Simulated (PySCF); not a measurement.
# C₅F₈: a look at the electrons, part 2 of 3

For C₅F₈, the scripts below analyse its density (charges, bond critical points, surface potential), measure its response to a uniform field and localise its valence orbitals.

PySCF 2.14.0; Gaussian basis, gas phase. Earlier steps stand in the parts before.

### 4 Response to an electric field (B3LYP/def2-svp)

Contents of input.py:

```python
import numpy as np
from pyscf import gto, scf, dft
from pyscf.scf import atom_ks, atom_hf
from scipy.linalg import block_diag

def solve(mol, dm0=None, hcore=None):
    mf = (dft.UKS if mol.spin else dft.RKS)(mol, xc='b3lyp')
    mf.grids.level = 3
    mf = mf.density_fit(auxbasis='def2-universal-jkfit')
    mf.conv_tol, mf.max_cycle = 1e-8, 80
    if hcore is not None:
        mf.get_hcore = lambda *args: hcore
    mf.kernel(dm0)
    if not mf.converged:
        mf = mf.newton().run(mf.mo_coeff, mf.mo_occ, max_cycle=30)
    assert mf.converged, 'SCF not converged'
    return mf

mol = gto.M(atom='''
F      1.46838     2.26910     0.12745
C      0.66540     1.22929     0.03683
C     -0.66833     1.22786     0.03702
F     -1.47352     2.26593     0.12787
C     -1.23585    -0.17038    -0.11183
F     -2.26443    -0.41919     0.70984
F     -1.67549    -0.39913    -1.36722
C      0.00131    -1.07531     0.20199
F      0.00222    -2.21862    -0.48523
F      0.00304    -1.38406     1.51126
C      1.23588    -0.16773    -0.11219
F      2.26523    -0.41432     0.70918
F      1.67565    -0.39552    -1.36771
''', basis='def2-svp', charge=0, spin=0, verbose=4)
field = np.array([-0.0, -0.0, -0.008])  # atomic units
mol.set_common_orig(mol.atom_charges() @ mol.atom_coords() / mol.atom_charges().sum())
mf = solve(mol)
out = dict(dm0=mf.make_rdm1(), d0=mf.dip_moment(unit='AU'), e0=mf.e_tot)
for name, sign in (('p', 1), ('m', -1)):
    h = mf.get_hcore() + sign * np.einsum('x,xij->ij', field, mol.intor('int1e_r'))
    mi = solve(mol, mf.make_rdm1(), h)
    out.update({'dm' + name: mi.make_rdm1(), 'd' + name: mi.dip_moment(unit='AU'), 'e' + name: mi.e_tot})
# spherically averaged free atoms, for the promolecule
atm = atom_ks.get_atm_nrks(mol, xc='b3lyp')
pro = block_diag(*[(atm[a[0]][2] * atm[a[0]][3]) @ atm[a[0]][2].T for a in mol._atom])
np.savez('result.npz', pro=pro, **out)
```

On the command line:

```
$ OMP_NUM_THREADS=1 python input.py
```

The program printed:

```text
[ENV] PYSCF_TMPDIR <dir>
[ENV] PYSCF_MAX_MEMORY 1650
[INPUT] verbose = 4
[INPUT] num. atoms = 13
[INPUT] num. electrons = 102
[INPUT] charge = 0
[INPUT] spin (= nelec alpha-beta = 2S) = 0
[INPUT] symmetry False subgroup None
[INPUT] Mole.unit = angstrom
[INPUT] Symbol           X                Y                Z      unit          X                Y                Z       unit  Magmom
[INPUT]  1 F      1.468380000000   2.269100000000   0.127450000000 AA    2.774836046789   4.287977549251   0.240845594576 Bohr   0.0
[INPUT]  2 C      0.665400000000   1.229290000000   0.036830000000 AA    1.257423763286   2.323021427667   0.069598613168 Bohr   0.0
[INPUT]  3 C     -0.668330000000   1.227860000000   0.037020000000 AA   -1.262960660831   2.320319119308   0.069957661131 Bohr   0.0
[INPUT]  4 F     -1.473520000000   2.265930000000   0.127870000000 AA   -2.784549239069   4.281987117436   0.241639279548 Bohr   0.0
[INPUT]  5 C     -1.235850000000  -0.170380000000  -0.111830000000 AA   -2.335418031044  -0.321971537103  -0.211328072510 Bohr   0.0
[INPUT]  6 F     -2.264430000000  -0.419190000000   0.709840000000 AA   -4.279152528249  -0.792154294156   1.341403192261 Bohr   0.0
[INPUT]  7 F     -1.675490000000  -0.399130000000  -1.367220000000 AA   -3.166217224448  -0.754246388098  -2.583671352028 Bohr   0.0
[INPUT]  8 C      0.001310000000  -1.075310000000   0.201990000000 AA    0.002475541223  -2.032041399006   0.381705779901 Bohr   0.0
[INPUT]  9 F      0.002220000000  -2.218620000000  -0.485230000000 AA    0.004195191997  -4.192584174483  -0.916951807423 Bohr   0.0
[INPUT] 10 F      0.003040000000  -1.384060000000   1.511260000000 AA    0.005744767419  -2.615494339966   2.855867503010 Bohr   0.0
[INPUT] 11 C      1.235880000000  -0.167730000000  -0.112190000000 AA    2.335474722827  -0.316963762873  -0.212008373915 Bohr   0.0
[INPUT] 12 F      2.265230000000  -0.414320000000   0.709180000000 AA    4.280664309149  -0.782951327930   1.340155973019 Bohr   0.0
[INPUT] 13 F      1.675650000000  -0.395520000000  -1.367710000000 AA    3.166519580627  -0.747424476788  -2.584597317829 Bohr   0.0

nuclear repulsion = 967.386300378648
number of shells = 78
number of NR pGTOs = 312
number of NR cGTOs = 182
basis = def2-svp
ecp = {}

******** <class 'pyscf.df.df_jk.DFRKS'> ********
method = DFRKS
initial guess = minao
damping factor = 0
level_shift factor = 0
DIIS = <class 'pyscf.scf.diis.CDIIS'>
diis_start_cycle = 1
diis_space = 8
diis_damp = 0
SCF conv_tol = 1e-08
SCF conv_tol_grad = None
SCF max_cycles = 80
direct_scf = False
XC library pyscf.dft.libxc version 7.0.0
    S. Lehtola, C. Steigemann, M. J.T. Oliveira, and M. A.L. Marques.,  SoftwareX 7, 1–5 (2018)
XC functionals = b3lyp
    P. J. Stephens, F. J. Devlin, C. F. Chabalowski, and M. J. Frisch.,  J. Phys. Chem. 98, 11623 (1994)
radial grids:
    Treutler-Ahlrichs [JCP 102, 346 (1995); DOI:10.1063/1.469408] (M4) radial grids

becke partition: Becke, JCP 88, 2547 (1988); DOI:10.1063/1.454033
pruning grids: <function nwchem_prune at 0xf264403136a0>
grids dens level: 3
symmetrized grids: False
atomic radii adjust function: <function treutler_atomic_radii_adjust at 0xf264403505e0>
small_rho_cutoff = 0
Set gradient conv threshold to 0.0001
Initial guess from minao.
tot grids = 184688
******** <class 'pyscf.df.df.DF'> ********
auxbasis = def2-universal-jkfit
init E= -990.586624028816
  HOMO = -0.282154795097183  LUMO = -0.0483733439927203  gap/eV = 6.36152
cycle= 1 E= -988.092039175701  delta_E= 2.49  |g|= 1.45  |ddm|= 4.52
  HOMO = -0.340078264270674  LUMO = -0.136523431154265  gap/eV = 5.53901
cycle= 2 E= -987.188215057118  delta_E= 0.904  |g|= 2.79  |ddm|= 5.17
  HOMO = -0.313006139218159  LUMO = -0.0506862062423665  gap/eV = 7.13809
cycle= 3 E= -988.445876617601  delta_E= -1.26  |g|= 0.115  |ddm|= 3.68
  HOMO = -0.324025739268424  LUMO = -0.0621699236186108  gap/eV = 7.12546
cycle= 4 E= -988.447029313613  delta_E= -0.00115  |g|= 0.0893  |ddm|= 0.314
  HOMO = -0.321582618686554  LUMO = -0.0578409371424318  gap/eV = 7.17678
cycle= 5 E= -988.448344975553  delta_E= -0.00132  |g|= 0.0189  |ddm|= 0.113
  HOMO = -0.320222215760756  LUMO = -0.0567168607287472  gap/eV = 7.17035
cycle= 6 E= -988.448404417577  delta_E= -5.94e-05  |g|= 0.00249  |ddm|= 0.0228
  HOMO = -0.320510409921798  LUMO = -0.056954761845573  gap/eV = 7.17171
cycle= 7 E= -988.448405539382  delta_E= -1.12e-06  |g|= 0.000752  |ddm|= 0.00311
  HOMO = -0.320506426300366  LUMO = -0.0569599417499358  gap/eV = 7.17147
cycle= 8 E= -988.448405643581  delta_E= -1.04e-07  |g|= 0.000209  |ddm|= 0.00115
  HOMO = -0.320489705107718  LUMO = -0.0569426087705578  gap/eV = 7.17148
cycle= 9 E= -988.448405649599  delta_E= -6.02e-09  |g|= 7.53e-05  |ddm|= 0.000256
  HOMO = -0.32050081022547  LUMO = -0.0569527231309439  gap/eV = 7.17151
Extra cycle  E= -988.448405648801  delta_E= 7.98e-10  |g|= 0.000103  |ddm|= 0.000178
converged SCF energy = -988.448405648801
Dipole moment(X, Y, Z, A.U.): -0.00094,  0.42613,  0.05003

******** <class 'pyscf.df.df_jk.DFRKS'> ********
method = DFRKS
initial guess = minao
damping factor = 0
level_shift factor = 0
DIIS = <class 'pyscf.scf.diis.CDIIS'>
diis_start_cycle = 1
diis_space = 8
diis_damp = 0
SCF conv_tol = 1e-08
SCF conv_tol_grad = None
SCF max_cycles = 80
direct_scf = False
XC library pyscf.dft.libxc version 7.0.0
    S. Lehtola, C. Steigemann, M. J.T. Oliveira, and M. A.L. Marques.,  SoftwareX 7, 1–5 (2018)
XC functionals = b3lyp
    P. J. Stephens, F. J. Devlin, C. F. Chabalowski, and M. J. Frisch.,  J. Phys. Chem. 98, 11623 (1994)
radial grids:
    Treutler-Ahlrichs [JCP 102, 346 (1995); DOI:10.1063/1.469408] (M4) radial grids

becke partition: Becke, JCP 88, 2547 (1988); DOI:10.1063/1.454033
pruning grids: <function nwchem_prune at 0xf264403136a0>
grids dens level: 3
symmetrized grids: False
atomic radii adjust function: <function treutler_atomic_radii_adjust at 0xf264403505e0>
small_rho_cutoff = 0
Overwritten attributes  get_hcore  of <class 'pyscf.df.df_jk.DFRKS'>
Set gradient conv threshold to 0.0001
tot grids = 184688
******** <class 'pyscf.df.df.DF'> ********
auxbasis = def2-universal-jkfit
init E= -988.448005408117
  HOMO = -0.320692083312091  LUMO = -0.0572103175975975  gap/eV = 7.16970
cycle= 1 E= -988.448452620883  delta_E= -0.000447  |g|= 0.0644  |ddm|= 0.335
  HOMO = -0.320269459232525  LUMO = -0.056801600066497  gap/eV = 7.16933
cycle= 2 E= -988.447501335989  delta_E= 0.000951  |g|= 0.102  |ddm|= 0.244
  HOMO = -0.320570168877003  LUMO = -0.0569772906889985  gap/eV = 7.17273
cycle= 3 E= -988.449267615251  delta_E= -0.00177  |g|= 0.00709  |ddm|= 0.116
  HOMO = -0.320575791162783  LUMO = -0.0569820383120012  gap/eV = 7.17275
cycle= 4 E= -988.449277567349  delta_E= -9.95e-06  |g|= 0.000997  |ddm|= 0.0158
  HOMO = -0.320587188945953  LUMO = -0.0570055244493428  gap/eV = 7.17242
cycle= 5 E= -988.449277719955  delta_E= -1.53e-07  |g|= 0.000348  |ddm|= 0.00136
  HOMO = -0.320585121695847  LUMO = -0.05699603731866  gap/eV = 7.17262
cycle= 6 E= -988.449277740037  delta_E= -2.01e-08  |g|= 7.43e-05  |ddm|= 0.000487
  HOMO = -0.320586280491072  LUMO = -0.0569981210770383  gap/eV = 7.17260
cycle= 7 E= -988.449277740786  delta_E= -7.49e-10  |g|= 3.31e-05  |ddm|= 0.000132
  HOMO = -0.320584365026017  LUMO = -0.056995447175372  gap/eV = 7.17262
Extra cycle  E= -988.449277740512  delta_E= 2.74e-10  |g|= 5.21e-05  |ddm|= 0.000105
converged SCF energy = -988.449277740512
Dipole moment(X, Y, Z, A.U.): -0.00095,  0.41770, -0.26816

******** <class 'pyscf.df.df_jk.DFRKS'> ********
method = DFRKS
initial guess = minao
damping factor = 0
level_shift factor = 0
DIIS = <class 'pyscf.scf.diis.CDIIS'>
diis_start_cycle = 1
diis_space = 8
diis_damp = 0
SCF conv_tol = 1e-08
SCF conv_tol_grad = None
SCF max_cycles = 80
direct_scf = False
XC library pyscf.dft.libxc version 7.0.0
    S. Lehtola, C. Steigemann, M. J.T. Oliveira, and M. A.L. Marques.,  SoftwareX 7, 1–5 (2018)
XC functionals = b3lyp
    P. J. Stephens, F. J. Devlin, C. F. Chabalowski, and M. J. Frisch.,  J. Phys. Chem. 98, 11623 (1994)
radial grids:
    Treutler-Ahlrichs [JCP 102, 346 (1995); DOI:10.1063/1.469408] (M4) radial grids

becke partition: Becke, JCP 88, 2547 (1988); DOI:10.1063/1.454033
pruning grids: <function nwchem_prune at 0xf264403136a0>
grids dens level: 3
symmetrized grids: False
atomic radii adjust function: <function treutler_atomic_radii_adjust at 0xf264403505e0>
small_rho_cutoff = 0
Set gradient conv threshold to 0.0001
tot grids = 184688
******** <class 'pyscf.df.df.DF'> ********
auxbasis = def2-universal-jkfit
init E= -988.44880588948
  HOMO = -0.320072369880533  LUMO = -0.0569869847783941  gap/eV = 7.15892
cycle= 1 E= -988.44926119441  delta_E= -0.000455  |g|= 0.0641  |ddm|= 0.337
  HOMO = -0.320638993590682  LUMO = -0.0570650708277354  gap/eV = 7.17221
cycle= 2 E= -988.448327485531  delta_E= 0.000934  |g|= 0.101  |ddm|= 0.251
  HOMO = -0.320418162667794  LUMO = -0.0570656639025824  gap/eV = 7.16619
cycle= 3 E= -988.450067531259  delta_E= -0.00174  |g|= 0.00711  |ddm|= 0.118
  HOMO = -0.320379845574597  LUMO = -0.0570244917990186  gap/eV = 7.16626
cycle= 4 E= -988.450077463774  delta_E= -9.93e-06  |g|= 0.00102  |ddm|= 0.0156
  HOMO = -0.320400941178166  LUMO = -0.0570413166087134  gap/eV = 7.16638
cycle= 5 E= -988.450077621555  delta_E= -1.58e-07  |g|= 0.000371  |ddm|= 0.00143
  HOMO = -0.320390724145507  LUMO = -0.0570309832182838  gap/eV = 7.16638
cycle= 6 E= -988.450077644278  delta_E= -2.27e-08  |g|= 7.64e-05  |ddm|= 0.000398
  HOMO = -0.320393125802192  LUMO = -0.0570348802238643  gap/eV = 7.16634
cycle= 7 E= -988.450077645092  delta_E= -8.14e-10  |g|= 3.25e-05  |ddm|= 0.000122
  HOMO = -0.320391806234565  LUMO = -0.0570317631838773  gap/eV = 7.16639
Extra cycle  E= -988.450077644839  delta_E= 2.53e-10  |g|= 5.07e-05  |ddm|= 0.000105
converged SCF energy = -988.450077644839
Dipole moment(X, Y, Z, A.U.): -0.00094,  0.43344,  0.36789
Spherically averaged atomic KS for {'F', 'C'}

******** <class 'pyscf.scf.atom_ks.AtomSphAverageRKS'> ********
method = AtomSphAverageRKS
initial guess = vsap
damping factor = 0
level_shift factor = 0
diis_start_cycle = 1
diis_space = 12
SCF conv_tol = 1e-09
SCF conv_tol_grad = None
SCF max_cycles = 50
direct_scf = True
direct_scf_tol = 1e-13
XC library pyscf.dft.libxc version 7.0.0
    S. Lehtola, C. Steigemann, M. J.T. Oliveira, and M. A.L. Marques.,  SoftwareX 7, 1–5 (2018)
XC functionals = b3lyp
    P. J. Stephens, F. J. Devlin, C. F. Chabalowski, and M. J. Frisch.,  J. Phys. Chem. 98, 11623 (1994)
radial grids:
    Treutler-Ahlrichs [JCP 102, 346 (1995); DOI:10.1063/1.469408] (M4) radial grids

becke partition: Becke, JCP 88, 2547 (1988); DOI:10.1063/1.454033
pruning grids: <function nwchem_prune at 0xf264403136a0>
grids dens level: 3
symmetrized grids: False
atomic radii adjust function: <function treutler_atomic_radii_adjust at 0xf264403505e0>
User specified grid scheme (100, 434)
small_rho_cutoff = 0
Set gradient conv threshold to 3.16228e-05
tot grids = 25232
init E= 867.83417270203
cycle= 1 E= 867.833373575901  delta_E= -0.000799  |g|=    0  |ddm|= 0.0977
cycle= 2 E= 867.833292406107  delta_E= -8.12e-05  |g|=    0  |ddm|= 0.0583
cycle= 3 E= 867.832881790779  delta_E= -0.000411  |g|=    0  |ddm|= 0.0296
cycle= 4 E= 867.832881629657  delta_E= -1.61e-07  |g|=    0  |ddm|= 0.00259
cycle= 5 E= 867.832880830338  delta_E= -7.99e-07  |g|=    0  |ddm|= 0.00131
cycle= 6 E= 867.832880830026  delta_E= -3.12e-10  |g|=    0  |ddm|= 0.000114
Extra cycle  E= 867.832880829767  delta_E= -2.59e-10  |g|=    0  |ddm|= 0.000105
Atomic HF for atom  F  converged. SCF energy = 867.832880829767

******** <class 'pyscf.scf.atom_ks.AtomSphAverageRKS'> ********
method = AtomSphAverageRKS
initial guess = vsap
damping factor = 0
level_shift factor = 0
diis_start_cycle = 1
diis_space = 12
SCF conv_tol = 1e-09
SCF conv_tol_grad = None
SCF max_cycles = 50
direct_scf = True
direct_scf_tol = 1e-13
XC library pyscf.dft.libxc version 7.0.0
    S. Lehtola, C. Steigemann, M. J.T. Oliveira, and M. A.L. Marques.,  SoftwareX 7, 1–5 (2018)
XC functionals = b3lyp
    P. J. Stephens, F. J. Devlin, C. F. Chabalowski, and M. J. Frisch.,  J. Phys. Chem. 98, 11623 (1994)
radial grids:
    Treutler-Ahlrichs [JCP 102, 346 (1995); DOI:10.1063/1.469408] (M4) radial grids

becke partition: Becke, JCP 88, 2547 (1988); DOI:10.1063/1.454033
pruning grids: <function nwchem_prune at 0xf264403136a0>
grids dens level: 3
symmetrized grids: False
atomic radii adjust function: <function treutler_atomic_radii_adjust at 0xf264403505e0>
User specified grid scheme (100, 434)
small_rho_cutoff = 0
Set gradient conv threshold to 3.16228e-05
tot grids = 24752
init E= 929.706359119026
cycle= 1 E= 929.690700350598  delta_E= -0.0157  |g|=    0  |ddm|= 0.61
cycle= 2 E= 929.685917774667  delta_E= -0.00478  |g|=    0  |ddm|= 0.301
cycle= 3 E= 929.683430725437  delta_E= -0.00249  |g|=    0  |ddm|= 0.154
cycle= 4 E= 929.683239351181  delta_E= -0.000191  |g|=    0  |ddm|= 0.0609
cycle= 5 E= 929.68314166384  delta_E= -9.77e-05  |g|=    0  |ddm|= 0.0305
cycle= 6 E= 929.683134090262  delta_E= -7.57e-06  |g|=    0  |ddm|= 0.0121
cycle= 7 E= 929.683130244354  delta_E= -3.85e-06  |g|=    0  |ddm|= 0.00606
cycle= 8 E= 929.683129944811  delta_E= -3e-07  |g|=    0  |ddm|= 0.00241
cycle= 9 E= 929.683129792866  delta_E= -1.52e-07  |g|=    0  |ddm|= 0.00121
cycle= 10 E= 929.683129781019  delta_E= -1.18e-08  |g|=    0  |ddm|= 0.000479
cycle= 11 E= 929.683129775011  delta_E= -6.01e-09  |g|=    0  |ddm|= 0.00024
cycle= 12 E= 929.683129774353  delta_E= -6.58e-10  |g|=    0  |ddm|= 4.02e-05
Extra cycle  E= 929.683129774304  delta_E= -4.95e-11  |g|=    0  |ddm|= 3.09e-05
Atomic HF for atom  C  converged. SCF energy = 929.683129774304
```

It took 3 min on 1 thread of Arm Neoverse N1, shared host; peak memory 1.1 GiB.

### 5 What the saved matrices give

Change of the density in a field of 0.41 V/Å.

The induced dipole is 0.81 D (along the field); α along this axis, from the fields in both directions, is 40 bohr³ (5.9 Å³).

Electrons gather most on F10 (Hirshfeld charge changes by −0.016 e) and leave F7 and F13 alike most (+0.015 e); 0.095 electrons are displaced in all.

(Continued in part 3 of 3.)
